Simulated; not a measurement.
# C3H11AsSi: one molecule under many settings, part 2 of 2

Gaussian basis; the settings change from run to run. The steps go on from the part before.

## 6. revPBE0/cc-pVDZ

This run has charge -1, multiplicity 2, atoms shaken by 0.15 Å, D3(BJ) dispersion.

The input, in.yaml:

```yaml
crystal:
  periodic: [false, false, false]
  atoms:
    - {symbol: C, position_ang: [0.734708, 1.299710, -1.296201]}
    - {symbol: C, position_ang: [0.452250, -0.126211, -0.775450]}
    - {symbol: As, position_ang: [-1.124934, -0.374124, -0.306316]}
    - {symbol: C, position_ang: [-0.303747, -1.917570, 0.714781]}
    - {symbol: Si, position_ang: [-0.956175, 0.901355, 1.543548]}
    - {symbol: H, position_ang: [1.701751, 1.438688, -2.499714]}
    - {symbol: H, position_ang: [0.371139, 1.943561, -1.184308]}
    - {symbol: H, position_ang: [-0.070245, 1.264378, -2.299987]}
    - {symbol: H, position_ang: [1.578724, -0.230313, -0.307100]}
    - {symbol: H, position_ang: [1.005712, -0.742447, -1.991272]}
    - {symbol: H, position_ang: [-0.963693, -2.406193, 1.659942]}
    - {symbol: H, position_ang: [-0.245456, -2.966341, 0.292909]}
    - {symbol: H, position_ang: [0.590704, -2.085766, 1.183201]}
    - {symbol: H, position_ang: [0.384964, 1.142706, 1.996644]}
    - {symbol: H, position_ang: [-1.896593, 0.326817, 2.665270]}
    - {symbol: H, position_ang: [-1.038063, 2.701527, 1.034113]}
basis:
  gaussian: {orbitals: cc-pVDZ}
total_charge: -1
magnetization: {spin_polarized: true, initial_magnetization: 1}
hamiltonian: {xc: {name: revPBE0}, dispersion: d3bj}
```

Run with:

```
$ dft run in.yaml --threads 4 --pin off --events-out ev --progress --plain --max-ram 11315MiB
```

The log of the run (excerpt; [...] marks lines left out):

```text
Functional definition: revPBE0
  name "revPBE0"
  cite "Zhang & Yang, Phys. Rev. Lett. 80, 890 (1998) doi:10.1103/PhysRevLett.80.890"
  cite "Adamo & Barone, J. Chem. Phys. 110, 6158 (1999) doi:10.1063/1.478522"
  cite "Perdew, Burke & Ernzerhof, Phys. Rev. Lett. 77, 3865 (1996) doi:10.1103/PhysRevLett.77.3865"
[...]
1382 factors; integrals over basis functions are off by at most 1.4e-3 eV
[...]
mean field -71987.30459540 eV, -2645.4846491333 hartree, gradient 2.3e-5 eV, S^2 0.757967; 5 other end points of the search recorded, 0 dependent functions left out
reference -71987.30463811 eV, -2645.4846507030 hartree; 39, 38 occupied and 103, 104 virtual orbitals, 1382 factors
Total energy: -71988.34638597 eV, -2645.5229342308 hartree
```

It took 11 s on 4 threads of Arm Neoverse V2, shared host; peak memory 0.61 GiB.

⟨S²⟩ 0.758.

## 7. PBE/def2-mTZVPP

The input, in.yaml:

```yaml
crystal:
  periodic: [false, false, false]
  atoms:
    - {symbol: C, position_ang: [0.645238, 1.175650, -1.858694]}
    - {symbol: C, position_ang: [0.695780, -0.122408, -1.074499]}
    - {symbol: As, position_ang: [-1.034664, -0.545654, -0.199737]}
    - {symbol: C, position_ang: [-0.407308, -2.075636, 0.881318]}
    - {symbol: Si, position_ang: [-0.850786, 1.038313, 1.538741]}
    - {symbol: H, position_ang: [1.585846, 1.352924, -2.387004]}
    - {symbol: H, position_ang: [0.469656, 2.034792, -1.206060]}
    - {symbol: H, position_ang: [-0.155434, 1.161059, -2.602362]}
    - {symbol: H, position_ang: [1.484737, -0.101788, -0.318631]}
    - {symbol: H, position_ang: [0.901604, -0.966808, -1.738311]}
    - {symbol: H, position_ang: [-1.178455, -2.347888, 1.602395]}
    - {symbol: H, position_ang: [-0.244575, -2.922926, 0.213680]}
    - {symbol: H, position_ang: [0.520107, -1.850860, 1.409682]}
    - {symbol: H, position_ang: [0.516429, 1.023974, 2.136468]}
    - {symbol: H, position_ang: [-1.837218, 0.712359, 2.604584]}
    - {symbol: H, position_ang: [-1.133954, 2.412298, 1.042728]}
basis:
  gaussian: {orbitals: def2-mTZVPP}
hamiltonian: {xc: {name: PBE}}
```

The command is unchanged.

The log of the run:

```text
Functional definition: PBE
  name "PBE"
  cite "Perdew, Burke & Ernzerhof, Phys. Rev. Lett. 77, 3865 (1996) doi:10.1103/PhysRevLett.77.3865"
  parent pbe
  parameter kappa = 0.804
  parameter beta = 0.06672455060314922
  exchange = pbe_x(kappa = kappa, mu = beta*pi^2/3)
  correlation = pbe_c(beta = beta)
1792 factors; their error is unknown
mean field evaluation 1: about -71976.0824 eV, gradient 8.5e1 eV
mean field evaluation 2: about -71944.8272 eV, gradient 1.3e2 eV
mean field evaluation 4: about -71992.2512 eV, gradient 1.1e1 eV
mean field evaluation 8: about -71992.6114 eV, gradient 2.9e-1 eV
mean field evaluation 16: about -71992.5760 eV, gradient 2.5e-4 eV
mean field -71992.57600965 eV, -2645.6783700339 hartree, gradient 4.3e-5 eV, S^2 0.000000; 0 other end points of the search recorded, 0 dependent functions left out
reference -71992.57605713 eV, -2645.6783717789 hartree; 38, 38 occupied and 137, 137 virtual orbitals, 1792 factors
Total energy: -71992.57605713 eV, -2645.6783717789 hartree
```

Run time: 1.9 s. Hardware: 4 threads of Arm Neoverse V2, shared host; peak memory 0.26 GiB.

## 8. r2SCAN0/6-31G*

This run has multiplicity 3, a point charge of -1.00 e beside it, D3(BJ) with three-body dispersion.

Edit in.yaml of step 7 so:

```diff
@@ -20,3 +20,5 @@
 basis:
-  gaussian: {orbitals: def2-mTZVPP}
-hamiltonian: {xc: {name: PBE}}
+  gaussian: {orbitals: "6-31G*", point_charges: [{charge: -1.00, position_ang: [5.146, 0.885, -0.877]}]}
+magnetization: {spin_polarized: true, initial_magnetization: 2}
+hamiltonian: {xc: {name: r2SCAN0}, dispersion: d3bjatm}
+output: {forces: true}
```

Same command.

The log of the run (excerpt; [...] marks lines left out):

```text
Functional definition: r2SCAN0
  name "r2SCAN0"
  cite "Bursch, Neugebauer, Ehlert & Grimme, J. Chem. Phys. 156, 134105 (2022) doi:10.1063/5.0086040"
  cite "Furness, Kaplan, Ning, Perdew & Sun, J. Phys. Chem. Lett. 11, 8208 (2020) doi:10.1021/acs.jpclett.0c02405"
  cite "Furness, Kaplan, Ning, Perdew & Sun, J. Phys. Chem. Lett. 11, 9248 (2020) doi:10.1021/acs.jpclett.0c03077"
  parent r2scan
[...]
1277 factors; integrals over basis functions are off by at most 7.4e-4 eV
[...]
mean field -71992.65069385 eV, -2645.6811146277 hartree, gradient 1.6e-5 eV, S^2 2.008900; 4 other end points of the search recorded, 0 dependent functions left out
[...]
reference -71992.65070458 eV, -2645.6811150220 hartree; 39, 37 occupied and 82, 84 virtual orbitals, 1277 factors
Total energy: -71992.79315103 eV, -2645.6863498325 hartree
[...]
Atom 6 at     0.469656     2.034792    -1.206060 Å, force     0.055342    -0.056081     0.002069 eV/Å
Atom 7 at    -0.155434     1.161059    -2.602362 Å, force    -0.007786    -0.060931    -0.027052 eV/Å
Atom 8 at     1.484737    -0.101788    -0.318631 Å, force    -0.183376     0.011656     0.304275 eV/Å
Atom 9 at     0.901604    -0.966808    -1.738311 Å, force     0.053736     0.087009     0.134053 eV/Å
Atom 10 at    -1.178455    -2.347888     1.602395 Å, force     0.035191     0.000166     0.096763 eV/Å
Atom 11 at    -0.244575    -2.922926     0.213680 Å, force     0.056096     0.091249     0.001790 eV/Å
Atom 12 at     0.520107    -1.850860     1.409682 Å, force     0.021821     0.392912    -0.074329 eV/Å
Atom 13 at     0.516429     1.023974     2.136468 Å, force     0.046260     0.328102     0.370642 eV/Å
Atom 14 at    -1.837218     0.712359     2.604584 Å, force    -0.078594    -0.089107    -0.103518 eV/Å
Atom 15 at    -1.133954     2.412298     1.042728 Å, force    -0.056617    -0.189077    -0.177881 eV/Å
Dipole moment:     0.530854    -0.313672    -0.456315 e Å
```

Wall time 17 s (4 threads of Arm Neoverse V2, shared host); peak memory 0.55 GiB.

Largest force 3.233 eV/Å, dipole 3.68 D, ⟨S²⟩ 2.009.

## 9. RPBE/cc-pVTZ

This run has a point charge of -1.00 e beside it, D3(BJ) with three-body dispersion.

Edit in.yaml of step 8 so:

```diff
@@ -20,5 +20,3 @@
 basis:
-  gaussian: {orbitals: "6-31G*", point_charges: [{charge: -1.00, position_ang: [5.146, 0.885, -0.877]}]}
-magnetization: {spin_polarized: true, initial_magnetization: 2}
-hamiltonian: {xc: {name: r2SCAN0}, dispersion: d3bjatm}
-output: {forces: true}
+  gaussian: {orbitals: cc-pVTZ, point_charges: [{charge: -1.00, position_ang: [4.782, -0.133, 0.207]}]}
+hamiltonian: {xc: {name: RPBE}, dispersion: d3bjatm}
```

Launched as before.

The log of the run:

```text
Functional definition: RPBE
  name "RPBE"
  cite "Hammer, Hansen & Nørskov, Phys. Rev. B 59, 7413 (1999) doi:10.1103/PhysRevB.59.7413"
  cite "Perdew, Burke & Ernzerhof, Phys. Rev. Lett. 77, 3865 (1996) doi:10.1103/PhysRevLett.77.3865"
  parameter kappa = 0.804
  parameter beta = 0.06672455060314922
  exchange = rpbe_x(kappa = kappa, mu = beta*pi^2/3)
  correlation = pbe_c(beta = beta)
1798 factors; their error is unknown
mean field evaluation 1: about -71992.0112 eV, gradient 8.5e1 eV
mean field evaluation 2: about -71959.1762 eV, gradient 1.3e2 eV
mean field evaluation 4: about -72008.4672 eV, gradient 1.2e1 eV
mean field evaluation 8: about -72008.8732 eV, gradient 3.9e-1 eV
mean field evaluation 16: about -72008.8233 eV, gradient 2.9e-4 eV
mean field -72008.82333439 eV, -2646.2754482054 hartree, gradient 3.9e-5 eV, S^2 0.000000; 0 other end points of the search recorded, 0 dependent functions left out
reference -72008.82338503 eV, -2646.2754500662 hartree; 38, 38 occupied and 283, 283 virtual orbitals, 1798 factors
Total energy: -72011.02508612 eV, -2646.3563610889 hartree
```

Wall time 3.8 s (4 threads of Arm Neoverse V2, shared host); peak memory 0.54 GiB.

## 10. B3LYP/6-31G*

Options: a grid of angular degree 23, D4 dispersion.

Edit in.yaml of step 9 so:

```diff
@@ -20,3 +20,4 @@
 basis:
-  gaussian: {orbitals: cc-pVTZ, point_charges: [{charge: -1.00, position_ang: [4.782, -0.133, 0.207]}]}
-hamiltonian: {xc: {name: RPBE}, dispersion: d3bjatm}
+  gaussian: {orbitals: "6-31G*", final_grid: {core_spheres: 8, valence_spheres: 7, degree: 23}}
+hamiltonian: {xc: {name: B3LYP}, dispersion: d4}
+output: {forces: true}
```

The command is unchanged.

The log of the run:

```text
Functional definition: B3LYP
  name "B3LYP"
  cite "Stephens, Devlin, Chabalowski & Frisch, J. Phys. Chem. 98, 11623 (1994) doi:10.1021/j100096a001"
  cite "Becke, Phys. Rev. A 38, 3098 (1988) doi:10.1103/PhysRevA.38.3098"
  cite "Lee, Yang & Parr, Phys. Rev. B 37, 785 (1988) doi:10.1103/PhysRevB.37.785"
  cite "Vosko, Wilk & Nusair, Can. J. Phys. 58, 1200 (1980) doi:10.1139/p80-159"
  parameter a0 = 0.2
  parameter ax = 0.72
  parameter ac = 0.81
  exchange = (1 - a0 - ax)*slater_x + ax*b88_x + a0*exact_x
  correlation = (1 - ac)*vwn_rpa_c + ac*lyp_c
1277 factors; integrals over basis functions are off by at most 7.4e-4 eV
mean field evaluation 1: about -71994.7559 eV, gradient 5.9e1 eV
mean field evaluation 2: about -71988.9877 eV, gradient 7.4e1 eV
mean field evaluation 4: about -72003.0264 eV, gradient 3.1e0 eV
mean field evaluation 8: about -72003.2520 eV, gradient 3.2e-1 eV
mean field evaluation 16: about -72003.2522 eV, gradient 7.9e-5 eV
mean field -72003.25223237 eV, -2646.0707139824 hartree, gradient 7.9e-5 eV, S^2 0.000000; 0 other end points of the search recorded, 0 dependent functions left out
the calculation of the forces begins
reference -72003.25247880 eV, -2646.0707230385 hartree; 38, 38 occupied and 83, 83 virtual orbitals, 1277 factors
Total energy: -72003.89412510 eV, -2646.0943031050 hartree
Atom 0 at     0.645238     1.175650    -1.858694 Å, force     0.007221     0.159693    -0.093044 eV/Å
Atom 1 at     0.695780    -0.122408    -1.074499 Å, force     0.196504    -0.157218     0.019903 eV/Å
Atom 2 at    -1.034664    -0.545654    -0.199737 Å, force    -0.504990     0.075522    -0.196478 eV/Å
Atom 3 at    -0.407308    -2.075636     0.881318 Å, force     0.084850    -0.179241     0.118159 eV/Å
Atom 4 at    -0.850786     1.038313     1.538741 Å, force    -0.025675     0.108461     0.100837 eV/Å
Atom 5 at     1.585846     1.352924    -2.387004 Å, force     0.102962     0.031899    -0.067077 eV/Å
Atom 6 at     0.469656     2.034792    -1.206060 Å, force    -0.009673     0.090454     0.055128 eV/Å
Atom 7 at    -0.155434     1.161059    -2.602362 Å, force    -0.073225     0.013738    -0.088752 eV/Å
Atom 8 at     1.484737    -0.101788    -0.318631 Å, force     0.100585     0.000675     0.036068 eV/Å
Atom 9 at     0.901604    -0.966808    -1.738311 Å, force     0.043579    -0.060159    -0.062913 eV/Å
Atom 10 at    -1.178455    -2.347888     1.602395 Å, force    -0.059273    -0.040708     0.075994 eV/Å
Atom 11 at    -0.244575    -2.922926     0.213680 Å, force     0.031680    -0.093254    -0.040149 eV/Å
Atom 12 at     0.520107    -1.850860     1.409682 Å, force     0.091414    -0.020005     0.059063 eV/Å
Atom 13 at     0.516429     1.023974     2.136468 Å, force     0.016405     0.021213     0.025459 eV/Å
Atom 14 at    -1.837218     0.712359     2.604584 Å, force    -0.005202     0.018532     0.037783 eV/Å
Atom 15 at    -1.133954     2.412298     1.042728 Å, force     0.002837     0.030400     0.020021 eV/Å
Dipole moment:     0.251926    -0.121496    -0.026439 e Å
```

Wall time 1.9 s (4 threads of Arm Neoverse V2, shared host); peak memory 0.29 GiB.

Largest force 0.547 eV/Å, dipole 1.35 D.

## 11. All runs side by side

```tsv
level	charge	multiplicity	geometry	functions	energy (eV)	time
r2SCANh/cc-pVTZ-DK	0	1	relaxed	321	-72703.043	11 s
revPBE/def2-TZVP	-1	2	relaxed	244	-72002.673	20 s
PBE0-DH/aug-cc-pVDZ	0	1	shaken	231	-71984.761	12 s
revPBE0/aug-cc-pVDZ	-1	2	relaxed	231	-72002.744	3.2 min
revPBE0/cc-pVDZ	-1	2	shaken	142	-71988.346	11 s
PBE/def2-mTZVPP	0	1	relaxed	175	-71992.576	1.9 s
r2SCAN0/6-31G*	0	3	relaxed, point charge	121	-71992.793	17 s
RPBE/cc-pVTZ	0	1	relaxed, point charge	321	-72011.025	3.8 s
B3LYP/6-31G*	0	1	relaxed	121	-72003.894	1.9 s
```

## 12. Results

The summary covers parts 1 to 2.

| quantity | value |
| --- | --- |
| runs | 9 |
| quickest | PBE/def2-mTZVPP, 1.9 s |
| slowest | revPBE0/aug-cc-pVDZ, 3.2 min |
| spread of total energies, same state and geometry | 710.5 eV |
| dipole, same state and geometry | 1.23 to 1.35 D |

In words: Run time spans a factor of 97, from PBE/def2-mTZVPP to revPBE0/aug-cc-pVDZ. The jobs differ in tasks and options as well as level. The totals spread over 710 eV; they can't be compared across methods or bases. Some of these runs are scalar-relativistic and others not, which shifts the totals of all-electron atoms past neon by several eV an atom and more; core potentials, where a basis has them, take the core out of the total altogether. At the PBE0-D4/def2-TZVP geometry and in the same state, the sound runs without point charges leave forces up to 0.55 eV/Å (B3LYP/6-31G*).
